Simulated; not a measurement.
# GeBr2: further runs on a relaxed guess, part 2 of 4

Aim: for this structure of GeBr2, compute bands, density of states and charges, tighten the relaxation and test it by its phonons.

DFT PBE+D3(BJ), scalar-relativistic, plane waves, PAW. The steps go on from the part before.

### 5 A stricter relaxation, on the response runs' mesh and smearing

The input, input.yaml:

```yaml
crystal:
  lattice:
    - [3.9937462707, 0.0, 0.0]
    - [-1.9968731353, 3.4586857267, 0.0]
    - [0.0, 0.0, 13.435447773]
  atoms:
    - { symbol: Ge, position: [0.6666666667, 0.3333333333, 0.7390177034] }
    - { symbol: Ge, position: [0.3333333333, 0.6666666667, 0.2609822966] }
    - { symbol: Br, position: [0.3333333333, 0.6666666667, 0.6182807105] }
    - { symbol: Br, position: [0.0, 0.0, 0.85988697] }
    - { symbol: Br, position: [0.6666666667, 0.3333333333, 0.3817192895] }
    - { symbol: Br, position: [0.0, 0.0, 0.14011303] }
basis:
  ecutwfc: 420
kpoints:
  mp_grid: { grid: [12, 12, 2] }
hamiltonian:
  xc: pbe
  dispersion: d3bj
scf:
  occupations: { method: fixed }
output:
  forces: true
  stress: true
  eigenvalues: true
relax:
  adjacent_minimum: "off"
  f_tol: 0.001
  max_steps: 60
  cell: { stress_tol: 0.01 }
```

Launch:

```sh
> dft run input.yaml --threads 1 --pin off --max-ram 2560MiB --backend cpu --events-out ev --progress --plain --runs-dir out
```

What it wrote:

```text
Warning: RAYON_NUM_THREADS=1 ignored (pool sized by the plan → 1); use --threads N
Engine: dft, aarch64-unknown-linux-gnu
Pseudopotentials: kind: paw
Pseudopotential: Ge, paw, valence charge 14, recommended cutoff 420 eV (normal), Ge.paw
Pseudopotential: Br, paw, valence charge 7, recommended cutoff 420 eV (normal), Br.paw
Functional definition: PBE
  parameter kappa = 0.804
  parameter beta = 0.06672455060314922
  exchange = pbe_x(kappa = kappa, mu = beta*pi^2/3)
  correlation = pbe_c(beta = beta)
Crystal: 6 atoms, lattice volume = 185.585 Å³
Basis set: ecut = 420 eV, 3669 PW (Γ), exchange–correlation on 54×54×180 points (8 copies of the dense FFT grid, shifted against one another)
Bands: 34, of which v1, the nominal top of the filled ones, is band 28 counted from 1 (27 counted from 0)
Symmetry: 12 space group operations
Space group: P-3m1 (ITA 164), of the structure as read, at distance tolerance 5.7e-5 Å
k-points: 38 of 288
Non-local potential: Ge, projectors of the file, l = 0: 2, l = 1: 2, l = 2: 3, l = 3: 1
Non-local potential: Br, projectors of the file, l = 0: 2, l = 1: 2, l = 2: 2
PAW form: soft (Blöchl's): semilocal exchange-correlation on the pseudo side does not see the compensation charge
PAW one-centre angular grid: Ge, 590 points (default); XC on 64 Gauss nodes
PAW one-centre angular grid: Br, 110 points (default); XC on 64 Gauss nodes
Initial density: superposition of atomic densities (neutral atoms: chi_scale 0, normalization atom), corrected by the library's trained network
Initial wavefunctions: pseudopotential atomic-orbital guess
Functional: x = pbe(κ = 0.804, μ = 0.2195149727645171), c = pbe(β = 0.06672455060314922)
SCF iter   1: F=—  HF=-19727.482979 eV  |F-HF|=—  |Δ(HF+E_count)|=         —  Δρ=1.12e-3  dr2=3.38e-3  ethr=1.77e-3  ⟨swp⟩=5.7  Hψ=4898  notcnv=0  defer=133
preconditioner: auto → Resta (q_TF=auto, 2.234 Å⁻¹)  ε∞=4.2  [insulator: Δε(μ)=2.181 eV  Ē_g=9.157 eV  n_scr=38 (ndim 8)  ℏωp=16.4 eV  f_vac=0.099  ε∞_Penn≈4.2]
SCF iter   2: F=—  HF=-19727.483527 eV  |F-HF|=—  |Δ(HF+E_count)|=   5.47e-4  Δρ=4.98e-4  dr2=5.06e-4  ethr=6.04e-6  ⟨swp⟩=2.8  Hψ=2719  notcnv=0  defer=150
SCF iter   3: F=—  HF=-19727.483931 eV  |F-HF|=—  |Δ(HF+E_count)|=   4.05e-4  Δρ=1.89e-4  dr2=9.37e-5  ethr=9.04e-7  ⟨swp⟩=2.0  Hψ=1776  notcnv=0  defer=150
SCF iter   4: F=—  HF=-19727.484011 eV  |F-HF|=—  |Δ(HF+E_count)|=   8.00e-5  Δρ=4.37e-5  dr2=1.05e-5  ethr=1.67e-7  ⟨swp⟩=2.0  Hψ=1887  notcnv=0  defer=127
SCF iter   5: F=—  HF=-19727.484017 eV  |F-HF|=—  |Δ(HF+E_count)|=   5.42e-6  Δρ=2.30e-5  dr2=3.88e-6  ethr=1.88e-8  ⟨swp⟩=2.1  Hψ=1697  notcnv=0  defer=130
SCF iter   6: F=—  HF=-19727.484018 eV  |F-HF|=—  |Δ(HF+E_count)|=   1.64e-6  Δρ=6.52e-6  dr2=1.85e-7  ethr=6.93e-9  ⟨swp⟩=2.0  Hψ=1720  notcnv=0  defer=131
SCF iter   7: F=-19727.484019 eV  HF=-19727.484019 eV  |F-HF|=4.91e-9  |Δ(HF+E_count)|=   2.80e-7  Δρ=2.72e-6  dr2=1.88e-8  ethr=1.79e-10  ⟨swp⟩=11.2  Hψ=6741  notcnv=0
SCF 1 converged in 7 iterations: F = -19727.484019 eV  dr2 = 1.88e-8
relax step   1: F+E_penalty+E_count = -19727.48401864 eV  Δ(F+E_penalty+E_count) = +0.000e0 eV  max|allowed force component| = 4.889e-3 eV/Å  Δτ_max = 0.0000 Å  P = +0.024 GPa  Ω = 185.585 Å³  (7 SCF iters, dr2 threshold 1.00e-7 eV, accepted)
Crystal: 6 atoms, lattice volume = 185.631 Å³
Initial density: handed on by an earlier stage of this run
Initial wavefunctions: those handed on with the density
iter 1 solved again at ethr=8.10e-8 eV; its pass at ethr=3.10e-3 eV (dr2=4.54e-5 eV) is discarded
SCF iter   1: F=—  HF=-19727.484057 eV  |F-HF|=—  |Δ(HF+E_count)|=         —  Δρ=1.41e-4  dr2=4.65e-5  ethr=8.10e-8  ⟨swp⟩=2.0  Hψ=4679  notcnv=0  defer=94
preconditioner: auto → Resta (q_TF=auto, 2.234 Å⁻¹)  ε∞=4.2  [insulator: Δε(μ)=2.167 eV  Ē_g=9.139 eV  n_scr=38 (ndim 8)  ℏωp=16.4 eV  f_vac=0.103  ε∞_Penn≈4.2]
SCF iter   2: F=—  HF=-19727.483982 eV  |F-HF|=—  |Δ(HF+E_count)|=   7.52e-5  Δρ=5.70e-5  dr2=5.41e-6  ethr=8.10e-8  ⟨swp⟩=2.2  Hψ=1829  notcnv=0  defer=71
SCF iter   3: F=—  HF=-19727.484018 eV  |F-HF|=—  |Δ(HF+E_count)|=   3.62e-5  Δρ=2.84e-5  dr2=9.78e-7  ethr=9.67e-9  ⟨swp⟩=2.8  Hψ=2140  notcnv=0  defer=71
SCF iter   4: F=—  HF=-19727.484019 eV  |F-HF|=—  |Δ(HF+E_count)|=   1.87e-7  Δρ=5.73e-6  dr2=8.34e-8  ethr=1.75e-9  ⟨swp⟩=2.3  Hψ=2237  notcnv=0  defer=71
SCF iter   5: F=—  HF=-19727.484019 eV  |F-HF|=—  |Δ(HF+E_count)|=   3.17e-8  Δρ=1.09e-6  dr2=3.99e-9  ethr=1.49e-10  ⟨swp⟩=2.0  Hψ=1753  notcnv=0  defer=71
SCF iter   6: F=-19727.484019 eV  HF=-19727.484019 eV  |F-HF|=6.18e-11  |Δ(HF+E_count)|=   2.60e-9  Δρ=4.97e-7  dr2=6.38e-10  ethr=4.31e-12  ⟨swp⟩=9.0  Hψ=6258  notcnv=0
SCF 2 converged in 6 iterations: F = -19727.484019 eV  dr2 = 6.38e-10
relax step   2: F+E_penalty+E_count = -19727.48401867 eV  Δ(F+E_penalty+E_count) = -3.533e-8 eV  max|allowed force component| = 4.193e-3 eV/Å  Δτ_max = 0.0034 Å  P = -0.006 GPa  Ω = 185.631 Å³  energy of the carried Pulay correction = -3.758e-6 eV  (6 SCF iters, dr2 threshold 2.41e-9 eV, accepted)
Crystal: 6 atoms, lattice volume = 185.668 Å³
iter 1 solved again at ethr=7.77e-8 eV; its pass at ethr=3.10e-3 eV (dr2=4.35e-5 eV) is discarded
SCF iter   1: F=—  HF=-19727.484059 eV  |F-HF|=—  |Δ(HF+E_count)|=         —  Δρ=1.37e-4  dr2=4.41e-5  ethr=7.77e-8  ⟨swp⟩=2.0  Hψ=4630  notcnv=0  defer=87
preconditioner: auto → Resta (q_TF=auto, 2.234 Å⁻¹)  ε∞=4.2  [insulator: Δε(μ)=2.166 eV  Ē_g=9.140 eV  n_scr=38 (ndim 8)  ℏωp=16.4 eV  f_vac=0.103  ε∞_Penn≈4.2]
SCF iter   2: F=—  HF=-19727.483987 eV  |F-HF|=—  |Δ(HF+E_count)|=   7.26e-5  Δρ=5.44e-5  dr2=4.76e-6  ethr=7.77e-8  ⟨swp⟩=2.2  Hψ=1870  notcnv=0  defer=71
SCF iter   3: F=—  HF=-19727.484023 eV  |F-HF|=—  |Δ(HF+E_count)|=   3.63e-5  Δρ=2.77e-5  dr2=7.79e-7  ethr=8.50e-9  ⟨swp⟩=2.7  Hψ=2044  notcnv=0  defer=71
SCF iter   4: F=—  HF=-19727.484023 eV  |F-HF|=—  |Δ(HF+E_count)|=   2.27e-7  Δρ=5.55e-6  dr2=6.45e-8  ethr=1.39e-9  ⟨swp⟩=2.2  Hψ=2333  notcnv=0  defer=71
SCF iter   5: F=—  HF=-19727.484023 eV  |F-HF|=—  |Δ(HF+E_count)|=   2.72e-8  Δρ=8.11e-7  dr2=1.66e-9  ethr=1.15e-10  ⟨swp⟩=2.0  Hψ=1753  notcnv=0  defer=71
SCF iter   6: F=-19727.484023 eV  HF=-19727.484023 eV  |F-HF|=8.73e-11  |Δ(HF+E_count)|=   2.00e-9  Δρ=2.56e-7  dr2=2.82e-10  ethr=1.96e-12  ⟨swp⟩=9.0  Hψ=6274  notcnv=0
SCF 3 converged in 6 iterations: F = -19727.484023 eV  dr2 = 2.82e-10
relax step   3: F+E_penalty+E_count = -19727.48402306 eV  Δ(F+E_penalty+E_count) = -4.390e-6 eV  max|allowed force component| = 9.356e-4 eV/Å  Δτ_max = 0.0029 Å  P = -0.000 GPa  Ω = 185.668 Å³  energy of the carried Pulay correction = -6.731e-6 eV  (6 SCF iters, dr2 threshold 1.10e-9 eV, accepted)
Initial wavefunctions: pseudopotential atomic-orbital guess (no wavefunctions were taken with the density)
iter 1 solved again at ethr=2.16e-7 eV; its pass at ethr=3.10e-3 eV (dr2=1.21e-4 eV) is discarded
SCF iter   1: F=—  HF=-19727.483453 eV  |F-HF|=—  |Δ(HF+E_count)|=         —  Δρ=7.51e-5  dr2=2.23e-7  ethr=2.16e-7  ⟨swp⟩=4.5  Hψ=8979  notcnv=0  defer=150
preconditioner: auto → Resta (q_TF=auto, 2.234 Å⁻¹)  ε∞=4.2  [insulator: Δε(μ)=2.166 eV  Ē_g=9.142 eV  n_scr=38 (ndim 8)  ℏωp=16.4 eV  f_vac=0.103  ε∞_Penn≈4.2]
SCF iter   2: F=—  HF=-19727.483873 eV  |F-HF|=—  |Δ(HF+E_count)|=   4.20e-4  Δρ=3.79e-5  dr2=5.54e-8  ethr=3.99e-10  ⟨swp⟩=2.5  Hψ=2151  notcnv=0  defer=148
SCF iter   3: F=—  HF=-19727.484031 eV  |F-HF|=—  |Δ(HF+E_count)|=   1.58e-4  Δρ=1.54e-6  dr2=2.05e-9  ethr=9.89e-11  ⟨swp⟩=2.0  Hψ=1904  notcnv=0  defer=148
SCF iter   4: F=—  HF=-19727.484031 eV  |F-HF|=—  |Δ(HF+E_count)|=   2.25e-7  Δρ=2.59e-7  dr2=3.14e-10  ethr=3.66e-12  ⟨swp⟩=2.0  Hψ=1730  notcnv=0  defer=148
SCF iter   5: F=—  HF=-19727.484031 eV  |F-HF|=—  |Δ(HF+E_count)|=   1.72e-9  Δρ=1.03e-7  dr2=1.48e-11  ethr=1.00e-12  ⟨swp⟩=2.0  Hψ=1545  notcnv=0  defer=148
SCF iter   6: F=—  HF=-19727.484031 eV  |F-HF|=—  |Δ(HF+E_count)|=  2.40e-10  Δρ=2.55e-8  dr2=3.72e-12  ethr=1.00e-12  ⟨swp⟩=12.5  Hψ=7611  notcnv=0
SCF iter   7: F=-19727.484031 eV  HF=-19727.484031 eV  |F-HF|=0.00e0  |Δ(HF+E_count)|=  7.28e-12  Δρ=1.31e-8  dr2=4.28e-13  ethr=1.00e-12  ⟨swp⟩=5.0  Hψ=5009  notcnv=0
SCF 4 converged in 7 iterations: F = -19727.484031 eV  dr2 = 4.28e-13
relax step   4: F+E_penalty+E_count = -19727.48403109 eV  Δ(F+E_penalty+E_count) = -8.029e-6 eV  max|allowed force component| = 9.363e-4 eV/Å  Δτ_max = 0.0000 Å  P = -0.000 GPa  Ω = 185.668 Å³  stress off target by 1.18e-3 GPa  SCF on the basis re-selected at this cell (its energy is not comparable with the rows above)  (7 SCF iters)
basis re-selected at this cell: Δ(F+E_penalty+E_count) = -8.029e-6 eV, ΔP = -0.000 GPa vs the last step (what re-selecting the basis moved, of the pressure what is left beyond the Pulay correction that the steps carried, after the strain that the cell walked since its last selection, with what the two solves' SCF thresholds leave and, on support functions, any second-order correction that the steps lacked; it is no measure of the basis error at this ecutwfc). This SCF's stress stands 1.18e-3 GPa from its target on what of the cell is left free (relax.cell.stress_tol is 1.00e-2 GPa) and its largest allowed force component is 9.36e-4 eV/Å (relax.f_tol is 1.00e-3 eV/Å): within both
SCF converged after 7 iterations
Free energy (F): -19727.484031 eV
Harris-Foulkes:  -19727.484031 eV  (|F-HF|=0.00e0)
Internal energy: -19727.484031 eV  (E = F + TS)
E sigma→0 (E₀):  -19727.484031 eV
Fermi energy:    3.139558 eV
--- Per-component energies (eV) ---
  E_band       = -498.444950
  E_kinetic    = 747.363563
  E_local      = -7307.945924  (includes V_loc(G=0)·N_el)
  E_nonlocal   = 1104.409355
  E_hartree    = 3069.904721
  E_xc         = -1205.771155
  E_vxc        = -538.376799  (∫ρ·V_xc dr)
  E_paw        = -13011.080429  (= ΣΔE_a)
  E_vpaw       = -643.705212  (= ΣTr[D̂ρ^β])
  E_aug_tail   = 0.000631  (compensation charges beyond the density's cutoff)
  E_ewald      = -3122.999996
  E_disp       = -1.364799  (pairwise vdW)
  E_smearing   = -0.000000  (= −TS)
  E_closure    = -0.000000  (closes the sum)
  Σ components = -19727.484031   (vs F -19727.484031, Δ=0.00e0)
--- Forces (eV/Å), atoms counted from 1 ---
  atom   1  Ge     0.00000000    -0.00000000    -0.00004770
  atom   2  Ge    -0.00000000     0.00000000     0.00004770
  atom   3  Br    -0.00000000    -0.00000000     0.00032129
  atom   4  Br     0.00000000     0.00000000    -0.00093633
  atom   5  Br     0.00000000     0.00000000    -0.00032129
  atom   6  Br    -0.00000000    -0.00000000     0.00093633
  max |Σ_I F_I| component: 1.85e-17 eV/Å
--- Stress (GPa, compression-positive) ---
       -0.001178       0.000000       0.000000
        0.000000      -0.001178      -0.000000
        0.000000      -0.000000       0.001014
  P = ⅓ Tr σ = -0.0004 GPa (-0.004 kbar)
--- Band table (eV; the first three rows and the last of 38) ---
  k-point 0: bands = ["-20.9828", "-20.9828", "-20.9828", "-20.9828", "-20.9822", "-20.9822", "-20.9797", "-20.9797", "-20.9797", "-20.9797", "-11.5715", "-11.4697", "-11.0567", "-10.9286", "-3.8392", "-3.6554", "0.7651", "1.5656", "1.5656", "1.5985", "1.5985", "1.7390", "1.7390", "1.7516", "1.7532", "1.7532", "2.0484", "3.0108", "5.3056", "5.5159", "6.5552", "6.5552", "6.5872", "6.5872"]
  k-point 1: bands = ["-20.9828", "-20.9828", "-20.9828", "-20.9828", "-20.9822", "-20.9822", "-20.9797", "-20.9797", "-20.9797", "-20.9797", "-11.5449", "-11.5068", "-11.0078", "-10.9672", "-3.7621", "-3.7373", "1.0580", "1.1597", "1.5491", "1.5491", "1.6392", "1.6392", "1.6894", "1.6894", "1.7785", "1.7785", "2.5930", "2.7624", "5.3975", "5.4293", "6.5685", "6.5685", "6.5739", "6.5739"]
  k-point 2: bands = ["-20.9831", "-20.9831", "-20.9826", "-20.9826", "-20.9820", "-20.9820", "-20.9798", "-20.9798", "-20.9796", "-20.9796", "-11.5386", "-11.4379", "-11.0385", "-10.9130", "-3.8459", "-3.6821", "0.7736", "1.0680", "1.2428", "1.3991", "1.4671", "1.4804", "1.5957", "1.7483", "1.8007", "1.8388", "2.4939", "3.0978", "5.5810", "5.7497", "6.4387", "6.6059", "6.6370", "6.6589"]
  k-point 37: bands = ["-20.9847", "-20.9847", "-20.9847", "-20.9847", "-20.9791", "-20.9791", "-20.9787", "-20.9787", "-20.9787", "-20.9787", "-10.8289", "-10.8039", "-10.8039", "-10.7548", "-4.2882", "-4.2882", "-0.5262", "-0.5154", "-0.5154", "-0.5130", "-0.1521", "-0.1521", "1.2001", "1.3299", "1.3299", "1.4906", "2.8708", "2.8708", "7.0939", "7.0949", "7.0949", "7.1239", "7.7707", "7.7707"]
--- Relaxed structure (3 steps of the walk, 3 accepted, 1 SCFs on fresh bases) ---
  F+E_penalty+E_count = -19727.48403109 eV   max|allowed force component| = 9.363e-4 eV/Å   (the final SCF, on the basis selected at the relaxed cell)
  cell:  # Å, volume = 185.6676 Å³
    - [3.994005169531885, -2.8869394100832853e-11, 5.58936730554752e-20]
    - [-1.9970025847409407, 3.458909939675421, -1.1178734611093418e-19]
    - [1.8803310833174556e-19, -3.2568289714107546e-19, 13.439657760896642]
  atoms:
    - { symbol: Ge, position: [0.6666666666666665, 0.33333333333333326, 0.739016874134224] }
    - { symbol: Ge, position: [0.3333333333333333, 0.6666666666666665, 0.26098312586577593] }
    - { symbol: Br, position: [0.3333333333333333, 0.6666666666666665, 0.6182444161588757] }
    - { symbol: Br, position: [-1.0183485226215556e-32, -8.932915789476911e-21, 0.8599228458825924] }
    - { symbol: Br, position: [0.6666666666666665, 0.33333333333333326, 0.38175558384112424] }
    - { symbol: Br, position: [1.0513539103598903e-32, 8.932915789476406e-21, 0.14007715411740776] }
```

Wall time 55 s (1 thread of Arm Neoverse V1, shared host); peak memory 0.56 GiB.

The steps of the relaxation:

```
step  energy from step 1 (eV/cell)  largest force component (eV/Å)  pressure (GPa)  volume (Å³)
   1                        0.0000                          0.0049            0.02       185.59
   2                        0.0000                          0.0042           -0.01       185.63
   3                        0.0000                          0.0009            0.00       185.67
   4                        0.0000                          0.0009            0.00       185.67
```

Step 1 is the start. Step 4 repeats the geometry before it on a plane-wave basis chosen anew for that cell, so its energy need not be comparable with the rows above.

|  | before | after | change |
| --- | --- | --- | --- |
| a (Å) | 3.994 | 3.994 | 0.0 % |
| b (Å) | 3.994 | 3.994 | 0.0 % |
| c (Å) | 13.435 | 13.440 | 0.0 % |
| volume (Å³/atom) | 30.93 | 30.94 | 0.0 % |
| shortest distance (Å) | 2.819 | 2.820 | 0.0 % |
| space group (0.01 Å) | P-3m1 | P-3m1 | same |

Forces and stress were held to the start's 12 operations: a distortion of lower symmetry was not tested.

(Part 2 of 4 ends here.)
